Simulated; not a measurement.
# Cs4Cu: what a guessed cell relaxes into

Where does this trial cell of Cs4Cu go when cell and atoms are let free?

Program: an electronic-structure code. Level of theory: DFT PBE, scalar-relativistic, plane waves, PAW. These are calculated values, not measurements.

## Step 1: The structure to begin with

It takes space group Im-3m (No. 229, cubic). The conventional cell has a = 7.570 Å, b = 7.570 Å, c = 7.570 Å, α = 90.00°, β = 90.00°, γ = 90.00°. Around Cs (site symmetry -3m) lie 2 Cu at 3.28 Å. Around Cu (site symmetry m-3m) lie 8 Cs at 3.28 Å.

Structure file:

```
Cs Cu
1.0
    -3.78525    3.78525    3.78525
     3.78525   -3.78525    3.78525
     3.78525    3.78525   -3.78525
Cs Cu
4 1
Direct
  0.00000 0.00000 0.50000
  0.00000 0.50000 0.00000
  0.50000 0.00000 0.00000
  0.50000 0.50000 0.50000
  0.00000 0.00000 0.00000
```

The cell is invented: species swapped into a database cell of MnGa4 (Im-3m, No. 229), with Cu on the Mn sites and Cs on the Ga sites. The dimensions are guesses.

## Step 2: The guess as it stands, on a coarse mesh

File input.yaml:

```yaml
crystal:
  lattice:
    - [-3.78524794, 3.78524794, 3.78524794]
    - [3.78524794, -3.78524794, 3.78524794]
    - [3.78524794, 3.78524794, -3.78524794]
  atoms:
    - { symbol: Cs, position: [0.0, 0.0, 0.5] }
    - { symbol: Cs, position: [0.0, 0.5, 0.0] }
    - { symbol: Cs, position: [0.5, 0.0, 0.0] }
    - { symbol: Cs, position: [0.5, 0.5, 0.5] }
    - { symbol: Cu, position: [0.0, 0.0, 0.0] }
basis:
  ecutwfc: 420
kpoints:
  mp_grid: { grid: [4, 4, 4] }
hamiltonian:
  xc: pbe
scf:
  occupations: { method: gaussian, width: 0.1 }
  lower_state_search: "off"
output:
  forces: true
  stress: true
  eigenvalues: true
```

Launch:

```
dft run input.yaml --threads 1 --pin off --max-ram 2048MiB --backend cpu --events-out ev --progress --plain --runs-dir out
```

What it wrote, cut to the lines that bear on the results:

```text
Warning: RAYON_NUM_THREADS=1 ignored (pool sized by the plan → 1); use --threads N
[...]
Pseudopotentials: kind: paw
Pseudopotential: Cs, paw, valence charge 9, recommended cutoff 420 eV (normal), Cs.paw
Pseudopotential: Cu, paw, valence charge 19, recommended cutoff 420 eV (normal), Cu.paw
Functional definition: PBE
[...]
Crystal: 5 atoms, lattice volume = 216.942 Å³
Basis set: ecut = 420 eV, 4213 PW (Γ), exchange–correlation on 90×90×90 points (8 copies of the dense FFT grid, shifted against one another)
Bands: 33, of which v1, the nominal top of the filled ones, is band 28 counted from 1 (27 counted from 0)
Symmetry: 48 space group operations
Space group: Im-3m (ITA 229), of the structure as read, at distance tolerance 6.0e-5 Å
k-points: 8 of 64
[...]
SCF iter   1: F=—  HF=-29305.241734 eV  |F-HF|=—  |Δ(HF+E_count)|=         —  Δρ=4.07e-3  dr2=9.87e-2  ethr=1.77e-3  ⟨swp⟩=7.4  Hψ=1170  notcnv=0
[...]
SCF iter   9: F=-29305.222063 eV  HF=-29305.222063 eV  |F-HF|=5.86e-10  |Δ(HF+E_count)|=   1.70e-9  Δρ=7.41e-7  dr2=1.99e-9  ethr=1.45e-10  ⟨swp⟩=2.5  Hψ=880  notcnv=0
[...]
SCF converged after 9 iterations
Free energy (F): -29305.222063 eV
[...]
E sigma→0 (E₀):  -29305.217735 eV
Entropy (-TS):   -0.008655 eV (-1.731 meV/atom)
Fermi energy:    7.656088 eV
[...]
--- Forces (eV/Å), atoms counted from 1 ---
  atom   1  Cs     0.00000000    -0.00000000     0.00000000
  atom   2  Cs     0.00000000    -0.00000000     0.00000000
  atom   3  Cs     0.00000000    -0.00000000    -0.00000000
  atom   4  Cs     0.00000000     0.00000000    -0.00000000
  atom   5  Cu    -0.00000000     0.00000000     0.00000000
[...]
--- Stress (GPa, compression-positive) ---
        4.854739      -0.000000       0.000000
        0.000000       4.854739      -0.000000
        0.000000      -0.000000       4.854739
  P = ⅓ Tr σ = 4.8547 GPa (48.547 kbar)
--- Band table (eV; the first three rows and the last of 8) ---
[...]
```

Wall time 4.5 s (1 thread of Arm Neoverse V2, shared host); peak memory 0.43 GiB.

Read-out: pressure 4.9 GPa, largest force 0.00 eV/Å, gap on this mesh none (metal). A guess like this is first relaxed loosely on the coarse mesh.

## Step 3: Rough relaxation on the coarse mesh

Edit input.yaml of step 2 so:

```diff
@@ -24 +24,6 @@
   eigenvalues: true
+relax:
+  adjacent_minimum: "off"
+  f_tol: 0.04
+  max_steps: 70
+  cell: { stress_tol: 0.4 }
```

Launch:

```
dft run input.yaml --threads 1 --pin off --max-ram 2048MiB --backend cpu --events-out ev --progress --plain --runs-dir out
```

What it wrote:

```text
Warning: RAYON_NUM_THREADS=1 ignored (pool sized by the plan → 1); use --threads N
Engine: dft, aarch64-unknown-linux-gnu
[... 4 set-up lines as earlier in the session ...]
  parameter kappa = 0.804
  parameter beta = 0.06672455060314922
  exchange = pbe_x(kappa = kappa, mu = beta*pi^2/3)
  correlation = pbe_c(beta = beta)
Crystal: 5 atoms, lattice volume = 216.942 Å³
Basis set: ecut = 420 eV, 4213 PW (Γ), exchange–correlation on 90×90×90 points (8 copies of the dense FFT grid, shifted against one another)
Bands: 33, of which v1, the nominal top of the filled ones, is band 28 counted from 1 (27 counted from 0)
[... 2 set-up lines as earlier in the session ...]
k-points: 8 of 64
Non-local potential: Cs, projectors of the file, l = 0: 3, l = 1: 2, l = 2: 2, l = 3: 2
Non-local potential: Cu, projectors of the file, l = 0: 3, l = 1: 2, l = 2: 3, l = 3: 1
PAW form: soft (Blöchl's): semilocal exchange-correlation on the pseudo side does not see the compensation charge
PAW one-centre angular grid: Cs, 194 points (default); XC on 64 Gauss nodes
PAW one-centre angular grid: Cu, 590 points (default); XC on 64 Gauss nodes
Initial density: superposition of atomic densities (neutral atoms: chi_scale 0, normalization atom), corrected by the library's trained network
Initial wavefunctions: pseudopotential atomic-orbital guess
Functional: x = pbe(κ = 0.804, μ = 0.2195149727645171), c = pbe(β = 0.06672455060314922)
SCF iter   1: F=—  HF=-29305.241734 eV  |F-HF|=—  |Δ(HF+E_count)|=         —  Δρ=4.07e-3  dr2=9.87e-2  ethr=1.77e-3  ⟨swp⟩=7.4  Hψ=1170  notcnv=0
preconditioner: auto → Resta (q_TF=auto, 2.171 Å⁻¹)  ε∞=4.6  [insulator: Δε(μ)=0.205 eV  Ē_g=8.310 eV  σ=0.100 eV  W_gap=0.83  n_scr=42 (ndim 8)  ℏωp=15.7 eV  f_vac=0.000  D(μ)=1.84/eV (n_scr^D=12)  ε∞_Penn≈4.6]
SCF iter   2: F=—  HF=-29305.231286 eV  |F-HF|=—  |Δ(HF+E_count)|=   1.04e-2  Δρ=4.54e-3  dr2=3.61e-2  ethr=1.79e-4  ⟨swp⟩=2.4  Hψ=428  notcnv=0
SCF iter   3: F=—  HF=-29305.227088 eV  |F-HF|=—  |Δ(HF+E_count)|=   4.20e-3  Δρ=3.38e-3  dr2=3.08e-2  ethr=6.56e-5  ⟨swp⟩=2.0  Hψ=508  notcnv=0
SCF iter   4: F=—  HF=-29305.222000 eV  |F-HF|=—  |Δ(HF+E_count)|=   5.09e-3  Δρ=9.13e-4  dr2=1.68e-3  ethr=5.59e-5  ⟨swp⟩=2.0  Hψ=386  notcnv=0
SCF iter   5: F=—  HF=-29305.222350 eV  |F-HF|=—  |Δ(HF+E_count)|=   3.50e-4  Δρ=1.16e-3  dr2=2.52e-3  ethr=3.06e-6  ⟨swp⟩=2.0  Hψ=334  notcnv=0
SCF iter   6: F=—  HF=-29305.222028 eV  |F-HF|=—  |Δ(HF+E_count)|=   3.22e-4  Δρ=3.54e-4  dr2=2.15e-4  ethr=3.06e-6  ⟨swp⟩=2.0  Hψ=318  notcnv=0
SCF iter   7: F=—  HF=-29305.222002 eV  |F-HF|=—  |Δ(HF+E_count)|=   2.58e-5  Δρ=1.39e-5  dr2=4.63e-7  ethr=3.90e-7  ⟨swp⟩=2.0  Hψ=316  notcnv=0
SCF iter   8: F=—  HF=-29305.222063 eV  |F-HF|=—  |Δ(HF+E_count)|=   6.07e-5  Δρ=5.57e-6  dr2=7.94e-8  ethr=1.82e-10  ⟨swp⟩=8.1  Hψ=1259  notcnv=0
SCF iter   9: F=-29305.222063 eV  HF=-29305.222063 eV  |F-HF|=5.93e-10  |Δ(HF+E_count)|=   1.71e-9  Δρ=7.41e-7  dr2=1.98e-9  ethr=1.44e-10  ⟨swp⟩=2.5  Hψ=879  notcnv=0
SCF 1 converged in 9 iterations: F = -29305.222063 eV  dr2 = 1.98e-9
relax step   1: F+E_penalty+E_count = -29305.22206292 eV  Δ(F+E_penalty+E_count) = +0.000e0 eV  max|allowed force component| = 9.466e-29 eV/Å  Δτ_max = 0.0000 Å  P = +4.855 GPa  Ω = 216.942 Å³  (9 SCF iters, dr2 threshold 1.00e-7 eV, accepted)
Crystal: 5 atoms, lattice volume = 250.241 Å³
Basis set: ecut = 420 eV, 4921 PW (Γ), exchange–correlation on 90×90×90 points (8 copies of the dense FFT grid, shifted against one another)
Initial density: handed on by an earlier stage of this run
Initial wavefunctions: those handed on with the density
iter 1 solved again at ethr=1.69e-3 eV; its pass at ethr=3.10e-3 eV (dr2=9.27e-1 eV) is discarded
SCF iter   1: F=—  HF=-29306.170885 eV  |F-HF|=—  |Δ(HF+E_count)|=         —  Δρ=2.00e-2  dr2=9.24e-1  ethr=1.69e-3  ⟨swp⟩=1.0  Hψ=1553  notcnv=0
preconditioner: auto → Kerker (q_TF=auto, 2.119 Å⁻¹)  [metal: Δε(μ)=0.099 eV  Ē_g=8.541 eV  σ=0.100 eV  W_gap=0.50  n_scr=42 (ndim 8)  ℏωp=14.7 eV  f_vac=0.000  D(μ)=3.89/eV (n_scr^D=18)]
SCF iter   2: F=—  HF=-29306.122941 eV  |F-HF|=—  |Δ(HF+E_count)|=   4.79e-2  Δρ=1.97e-2  dr2=4.53e-1  ethr=1.68e-3  ⟨swp⟩=3.0  Hψ=596  notcnv=0
SCF iter   3: F=—  HF=-29305.996984 eV  |F-HF|=—  |Δ(HF+E_count)|=   1.26e-1  Δρ=3.46e-3  dr2=5.46e-2  ethr=8.24e-4  ⟨swp⟩=2.1  Hψ=581  notcnv=0
SCF iter   4: F=—  HF=-29305.983981 eV  |F-HF|=—  |Δ(HF+E_count)|=   1.30e-2  Δρ=3.53e-3  dr2=1.65e-2  ethr=9.94e-5  ⟨swp⟩=2.0  Hψ=343  notcnv=0
SCF iter   5: F=—  HF=-29305.986056 eV  |F-HF|=—  |Δ(HF+E_count)|=   2.07e-3  Δρ=2.26e-3  dr2=1.35e-2  ethr=3.01e-5  ⟨swp⟩=2.0  Hψ=380  notcnv=0
SCF iter   6: F=—  HF=-29305.985129 eV  |F-HF|=—  |Δ(HF+E_count)|=   9.27e-4  Δρ=1.86e-3  dr2=8.62e-3  ethr=2.45e-5  ⟨swp⟩=1.0  Hψ=264  notcnv=0
SCF iter   7: F=—  HF=-29305.983788 eV  |F-HF|=—  |Δ(HF+E_count)|=   1.34e-3  Δρ=5.15e-4  dr2=6.79e-4  ethr=1.57e-5  ⟨swp⟩=2.0  Hψ=312  notcnv=0
SCF iter   8: F=—  HF=-29305.983696 eV  |F-HF|=—  |Δ(HF+E_count)|=   9.20e-5  Δρ=7.73e-5  dr2=1.34e-5  ethr=1.24e-6  ⟨swp⟩=2.0  Hψ=318  notcnv=0
SCF iter   9: F=—  HF=-29305.983756 eV  |F-HF|=—  |Δ(HF+E_count)|=   5.99e-5  Δρ=7.74e-6  dr2=4.06e-7  ethr=9.09e-10  ⟨swp⟩=6.4  Hψ=1334  notcnv=0
SCF iter  10: F=-29305.983756 eV  HF=-29305.983756 eV  |F-HF|=7.75e-9  |Δ(HF+E_count)|=   9.14e-8  Δρ=2.76e-6  dr2=2.45e-8  ethr=7.38e-10  ⟨swp⟩=2.6  Hψ=855  notcnv=0
SCF 2 converged in 10 iterations: F = -29305.983756 eV  dr2 = 2.45e-8
relax step   2: F+E_penalty+E_count = -29305.98375581 eV  Δ(F+E_penalty+E_count) = -7.617e-1 eV  max|allowed force component| = 1.458e-29 eV/Å  Δτ_max = 0.0000 Å  P = +2.702 GPa  Ω = 250.241 Å³  energy of the carried Pulay correction = -9.247e-4 eV  (10 SCF iters, dr2 threshold 5.00e-7 eV, accepted)
Crystal: 5 atoms, lattice volume = 286.785 Å³
Basis set: ecut = 420 eV, 5481 PW (Γ), exchange–correlation on 90×90×90 points (8 copies of the dense FFT grid, shifted against one another)
iter 1 solved again at ethr=1.57e-3 eV; its pass at ethr=3.10e-3 eV (dr2=8.61e-1 eV) is discarded
SCF iter   1: F=—  HF=-29306.620668 eV  |F-HF|=—  |Δ(HF+E_count)|=         —  Δρ=1.73e-2  dr2=8.61e-1  ethr=1.57e-3  ⟨swp⟩=1.0  Hψ=1596  notcnv=0
preconditioner: auto → Kerker (q_TF=auto, 2.072 Å⁻¹)  [metal: Δε(μ)=0.054 eV  Ē_g=8.437 eV  σ=0.100 eV  W_gap=0.29  n_scr=42 (ndim 8)  ℏωp=13.7 eV  f_vac=0.000  D(μ)=11.30/eV (n_scr^D=86)]
SCF iter   2: F=—  HF=-29306.567144 eV  |F-HF|=—  |Δ(HF+E_count)|=   5.35e-2  Δρ=1.67e-2  dr2=3.68e-1  ethr=1.56e-3  ⟨swp⟩=3.0  Hψ=593  notcnv=0
SCF iter   3: F=—  HF=-29306.464609 eV  |F-HF|=—  |Δ(HF+E_count)|=   1.03e-1  Δρ=3.50e-3  dr2=6.82e-2  ethr=6.70e-4  ⟨swp⟩=2.0  Hψ=586  notcnv=0
SCF iter   4: F=—  HF=-29306.448535 eV  |F-HF|=—  |Δ(HF+E_count)|=   1.61e-2  Δρ=2.58e-3  dr2=9.13e-3  ethr=1.24e-4  ⟨swp⟩=2.0  Hψ=342  notcnv=0
SCF iter   5: F=—  HF=-29306.452103 eV  |F-HF|=—  |Δ(HF+E_count)|=   3.57e-3  Δρ=2.76e-3  dr2=1.98e-2  ethr=1.66e-5  ⟨swp⟩=2.6  Hψ=530  notcnv=0
SCF iter   6: F=—  HF=-29306.449838 eV  |F-HF|=—  |Δ(HF+E_count)|=   2.27e-3  Δρ=1.54e-3  dr2=6.05e-3  ethr=1.66e-5  ⟨swp⟩=2.0  Hψ=308  notcnv=0
SCF iter   7: F=—  HF=-29306.448932 eV  |F-HF|=—  |Δ(HF+E_count)|=   9.06e-4  Δρ=3.79e-4  dr2=3.43e-4  ethr=1.10e-5  ⟨swp⟩=2.0  Hψ=311  notcnv=0
SCF iter   8: F=—  HF=-29306.448967 eV  |F-HF|=—  |Δ(HF+E_count)|=   3.49e-5  Δρ=3.53e-5  dr2=3.78e-6  ethr=6.23e-7  ⟨swp⟩=2.0  Hψ=415  notcnv=0
SCF iter   9: F=-29306.448967 eV  HF=-29306.448967 eV  |F-HF|=1.49e-8  |Δ(HF+E_count)|=   2.20e-7  Δρ=5.33e-6  dr2=8.78e-8  ethr=9.09e-10  ⟨swp⟩=6.6  Hψ=1471  notcnv=0
SCF 3 converged in 9 iterations: F = -29306.448967 eV  dr2 = 8.78e-8
relax step   3: F+E_penalty+E_count = -29306.44896683 eV  Δ(F+E_penalty+E_count) = -4.652e-1 eV  max|allowed force component| = 1.904e-29 eV/Å  Δτ_max = 0.0000 Å  P = +1.500 GPa  Ω = 286.785 Å³  energy of the carried Pulay correction = -1.800e-3 eV  (9 SCF iters, dr2 threshold 5.00e-7 eV, accepted)
[... 14 lines left out ...]
relax step   4: F+E_penalty+E_count = -29306.69095780 eV  Δ(F+E_penalty+E_count) = -2.420e-1 eV  max|allowed force component| = 8.418e-30 eV/Å  Δτ_max = 0.0000 Å  P = +0.419 GPa  Ω = 326.530 Å³  energy of the carried Pulay correction = -2.621e-3 eV  (9 SCF iters, dr2 threshold 5.00e-7 eV, accepted)
[... 13 lines left out ...]
relax step   5: F+E_penalty+E_count = -29306.70471710 eV  Δ(F+E_penalty+E_count) = -1.376e-2 eV  max|allowed force component| = 2.462e-30 eV/Å  Δτ_max = 0.0000 Å  P = -0.184 GPa  Ω = 345.021 Å³  energy of the carried Pulay correction = -2.965e-3 eV  (8 SCF iters, dr2 threshold 4.39e-7 eV, accepted)
[... 14 lines left out ...]
relax step   6: F+E_penalty+E_count = -29306.88020651 eV  Δ(F+E_penalty+E_count) = -1.755e-1 eV  max|allowed force component| = 2.209e-30 eV/Å  Δτ_max = 0.0000 Å  P = +0.692 GPa  Ω = 345.021 Å³  stress off target by 6.92e-1 GPa  SCF on the basis re-selected at this cell (its energy is not comparable with the rows above)  (9 SCF iters)
[... 15 lines left out ...]
relax step   7: F+E_penalty+E_count = -29306.95598216 eV  Δ(F+E_penalty+E_count) = -7.578e-2 eV  max|allowed force component| = 4.773e-30 eV/Å  Δτ_max = 0.0000 Å  P = +0.399 GPa  Ω = 367.668 Å³  energy of the carried Pulay correction = -7.418e-4 eV  (9 SCF iters, dr2 threshold 5.00e-7 eV, accepted)
[... 17 lines left out ...]
relax step   8: F+E_penalty+E_count = -29307.00048070 eV  Δ(F+E_penalty+E_count) = -4.450e-2 eV  max|allowed force component| = 1.294e-29 eV/Å  Δτ_max = 0.0000 Å  P = +0.033 GPa  Ω = 403.654 Å³  energy of the carried Pulay correction = -2.498e-3 eV  (11 SCF iters, accepted)
iter 1 solved again at ethr=1.37e-6 eV; its pass at ethr=3.10e-3 eV (dr2=7.52e-4 eV) is discarded
SCF iter   1: F=—  HF=-29306.956345 eV  |F-HF|=—  |Δ(HF+E_count)|=         —  Δρ=5.40e-4  dr2=8.62e-5  ethr=1.37e-6  ⟨swp⟩=4.6  Hψ=1877  notcnv=0
preconditioner: auto → Kerker (q_TF=auto, 1.957 Å⁻¹)  [metal: Δε(μ)=0.033 eV  Ē_g=7.997 eV  σ=0.100 eV  W_gap=0.18  n_scr=54 (ndim 8)  ℏωp=11.5 eV  f_vac=0.000  D(μ)=7.85/eV (n_scr^D=42)]
SCF iter   2: F=—  HF=-29306.991626 eV  |F-HF|=—  |Δ(HF+E_count)|=   3.53e-2  Δρ=3.92e-4  dr2=2.01e-4  ethr=1.57e-7  ⟨swp⟩=3.0  Hψ=528  notcnv=0
SCF iter   3: F=—  HF=-29306.996565 eV  |F-HF|=—  |Δ(HF+E_count)|=   4.94e-3  Δρ=1.98e-4  dr2=3.96e-6  ethr=1.57e-7  ⟨swp⟩=2.0  Hψ=487  notcnv=0
SCF iter   4: F=—  HF=-29307.001694 eV  |F-HF|=—  |Δ(HF+E_count)|=   5.13e-3  Δρ=5.28e-5  dr2=2.38e-6  ethr=7.20e-9  ⟨swp⟩=2.6  Hψ=502  notcnv=0
SCF iter   5: F=—  HF=-29307.001976 eV  |F-HF|=—  |Δ(HF+E_count)|=   2.81e-4  Δρ=1.92e-5  dr2=7.07e-7  ethr=4.32e-9  ⟨swp⟩=2.0  Hψ=325  notcnv=0
SCF iter   6: F=—  HF=-29307.002017 eV  |F-HF|=—  |Δ(HF+E_count)|=   4.13e-5  Δρ=7.00e-6  dr2=2.67e-7  ethr=1.29e-9  ⟨swp⟩=2.0  Hψ=323  notcnv=0
SCF iter   7: F=—  HF=-29307.002018 eV  |F-HF|=—  |Δ(HF+E_count)|=   8.81e-7  Δρ=2.76e-6  dr2=6.06e-8  ethr=4.86e-10  ⟨swp⟩=2.0  Hψ=303  notcnv=0
SCF iter   8: F=-29307.002018 eV  HF=-29307.002018 eV  |F-HF|=5.57e-10  |Δ(HF+E_count)|=   1.27e-8  Δρ=4.70e-7  dr2=1.55e-9  ethr=5.82e-12  ⟨swp⟩=5.5  Hψ=1208  notcnv=0
SCF 9 converged in 8 iterations: F = -29307.002018 eV  dr2 = 1.55e-9
relax step   9: F+E_penalty+E_count = -29307.00201803 eV  Δ(F+E_penalty+E_count) = -1.537e-3 eV  max|allowed force component| = 1.854e-29 eV/Å  Δτ_max = 0.0000 Å  P = +0.037 GPa  Ω = 403.654 Å³  stress off target by 3.71e-2 GPa  SCF on the basis re-selected at this cell (its energy is not comparable with the rows above)  (8 SCF iters)
basis re-selected at this cell: Δ(F+E_penalty+E_count) = -1.537e-3 eV, ΔP = +0.004 GPa vs the last step (what re-selecting the basis moved, of the pressure what is left beyond the Pulay correction that the steps carried, after the strain that the cell walked since its last selection, with what the two solves' SCF thresholds leave and, on support functions, any second-order correction that the steps lacked; it is no measure of the basis error at this ecutwfc). This SCF's stress stands 3.71e-2 GPa from its target on what of the cell is left free (relax.cell.stress_tol is 4.00e-1 GPa) and its largest allowed force component is 1.85e-29 eV/Å (relax.f_tol is 4.00e-2 eV/Å): within both
SCF converged after 8 iterations
Free energy (F): -29307.002018 eV
Harris-Foulkes:  -29307.002018 eV  (|F-HF|=5.57e-10)
Internal energy: -29306.962883 eV  (E = F + TS)
E sigma→0 (E₀):  -29306.982450 eV
Entropy (-TS):   -0.039135 eV (-7.827 meV/atom)
Fermi energy:    3.266588 eV
--- Per-component energies (eV) ---
  E_band       = -926.519797
  E_kinetic    = 865.395165
  E_local      = -9075.233261  (includes V_loc(G=0)·N_el)
  E_nonlocal   = 519.154032
  E_hartree    = 3963.328077
  E_xc         = -779.669886
  E_vxc        = -611.662053  (∫ρ·V_xc dr)
  E_paw        = -21938.323024  (= ΣΔE_a)
  E_vpaw       = -550.826348  (= ΣTr[D̂ρ^β])
  E_aug_tail   = 0.000274  (compensation charges beyond the density's cutoff)
  E_ewald      = -2861.614261
  E_smearing   = -0.039135  (= −TS)
  E_closure    = -0.000000  (closes the sum)
  Σ components = -29307.002018   (vs F -29307.002018, Δ=0.00e0)
--- Forces (eV/Å), atoms counted from 1 ---
  atom   1  Cs    -0.00000000     0.00000000    -0.00000000
  atom   2  Cs    -0.00000000     0.00000000     0.00000000
  atom   3  Cs    -0.00000000    -0.00000000    -0.00000000
  atom   4  Cs    -0.00000000     0.00000000     0.00000000
  atom   5  Cu    -0.00000000    -0.00000000    -0.00000000
  max |Σ_I F_I| component: 2.95e-29 eV/Å
--- Stress (GPa, compression-positive) ---
        0.037095      -0.000000      -0.000000
       -0.000000       0.037095      -0.000000
       -0.000000      -0.000000       0.037095
  P = ⅓ Tr σ = 0.0371 GPa (0.371 kbar)
--- Band table (eV; the first three rows and the last of 8) ---
  k-point 0: bands = ["-108.3234", "-65.7246", "-65.7246", "-65.7246", "-20.5419", "-20.5083", "-20.5083", "-20.5083", "-7.5162", "-7.5162", "-7.5162", "-7.4712", "-7.4712", "-7.4712", "-7.2132", "-7.2132", "-7.2132", "-7.1881", "-7.1881", "-7.1059", "0.5809", "1.3976", "1.3976", "1.3976", "1.4095", "1.4095", "2.3589", "3.5200", "3.5200", "4.7535", "4.7535", "4.8063", "4.8063"]
  k-point 1: bands = ["-108.3234", "-65.7246", "-65.7246", "-65.7246", "-20.5369", "-20.5132", "-20.5083", "-20.5083", "-7.5058", "-7.5047", "-7.4685", "-7.4521", "-7.4466", "-7.4238", "-7.2605", "-7.2533", "-7.2363", "-7.2145", "-7.2036", "-7.1368", "0.7924", "1.4004", "1.4087", "1.4166", "1.4172", "1.4172", "2.5080", "3.5252", "3.6213", "4.2474", "4.2831", "4.6513", "4.7754"]
  k-point 2: bands = ["-108.3234", "-65.7246", "-65.7246", "-65.7246", "-20.5250", "-20.5250", "-20.5084", "-20.5084", "-7.5012", "-7.5001", "-7.3946", "-7.3834", "-7.3573", "-7.3480", "-7.3403", "-7.3251", "-7.3159", "-7.3073", "-7.1783", "-7.1775", "1.0565", "1.4031", "1.4212", "1.4247", "1.4382", "1.4436", "2.5940", "3.2905", "3.7359", "3.9953", "4.3806", "4.4706", "4.7814"]
  k-point 7: bands = ["-108.3234", "-65.7246", "-65.7246", "-65.7246", "-20.5249", "-20.5249", "-20.5249", "-20.4921", "-7.5619", "-7.5619", "-7.4984", "-7.4534", "-7.4534", "-7.4534", "-7.2153", "-7.2153", "-7.2153", "-7.1576", "-7.1576", "-7.1576", "1.4315", "1.4315", "1.4411", "1.4411", "1.4411", "1.5152", "3.0002", "3.0002", "3.0002", "3.9269", "3.9269", "4.1043", "4.1043"]
--- Relaxed structure (7 steps of the walk, 7 accepted, 2 SCFs on fresh bases) ---
  F+E_penalty+E_count = -29307.00201803 eV   max|allowed force component| = 1.854e-29 eV/Å   (the final SCF, on the basis selected at the relaxed cell)
  cell:  # Å, volume = 403.6536 Å³
    - [-4.6556779710724685, 4.6556779710724685, 4.655677971072468]
    - [4.6556779710724685, -4.6556779710724685, 4.655677971072468]
    - [4.6556779710724685, 4.6556779710724685, -4.655677971072468]
  atoms:
    - { symbol: Cs, position: [-5.551115123125783e-17, -5.551115123125783e-17, 0.5] }
    - { symbol: Cs, position: [5.551115123125783e-17, 0.5, 0.0] }
    - { symbol: Cs, position: [0.5, 5.551115123125783e-17, 0.0] }
    - { symbol: Cs, position: [0.5, 0.5, 0.5] }
    - { symbol: Cu, position: [1.907995831709146e-35, 1.6832763226247343e-34, 4.239990737049486e-35] }
```

Run time: 47 s. Hardware: 1 thread of Arm Neoverse V2, shared host; peak memory 0.57 GiB.

Step by step:

```
step  energy from step 1 (eV/cell)  largest force component (eV/Å)  pressure (GPa)  volume (Å³)
   1                        0.0000                          0.0000            4.85       216.94
   2                       -0.7617                          0.0000            2.70       250.24
   3                       -1.2269                          0.0000            1.50       286.79
   4                       -1.4689                          0.0000            0.42       326.53
   5                       -1.4827                          0.0000           -0.18       345.02
   6                       -1.6581                          0.0000            0.69       345.02
   7                       -1.7339                          0.0000            0.40       367.67
   8                       -1.7784                          0.0000            0.03       403.65
   9                       -1.7800                          0.0000            0.04       403.65
```

Step 1 is the start. Steps 6, 9 each repeat the geometry before them on a plane-wave basis chosen anew, so the energy can jump there without any move.

Lengths and angles in the start's conventional setting:

|  | before | after | change |
| --- | --- | --- | --- |
| a (Å) | 7.570 | 9.311 | +23.0 % |
| b (Å) | 7.570 | 9.311 | +23.0 % |
| c (Å) | 7.570 | 9.311 | +23.0 % |
| volume (Å³/atom) | 43.39 | 80.73 | +86.1 % |
| shortest distance (Å) | 3.278 | 4.032 | +23.0 % |
| space group (0.01 Å) | Im-3m | Im-3m | same |

The run keeps the 48 symmetry operations of the start, so it could not have lowered the symmetry.

(Part 1 of 2 ends here.)
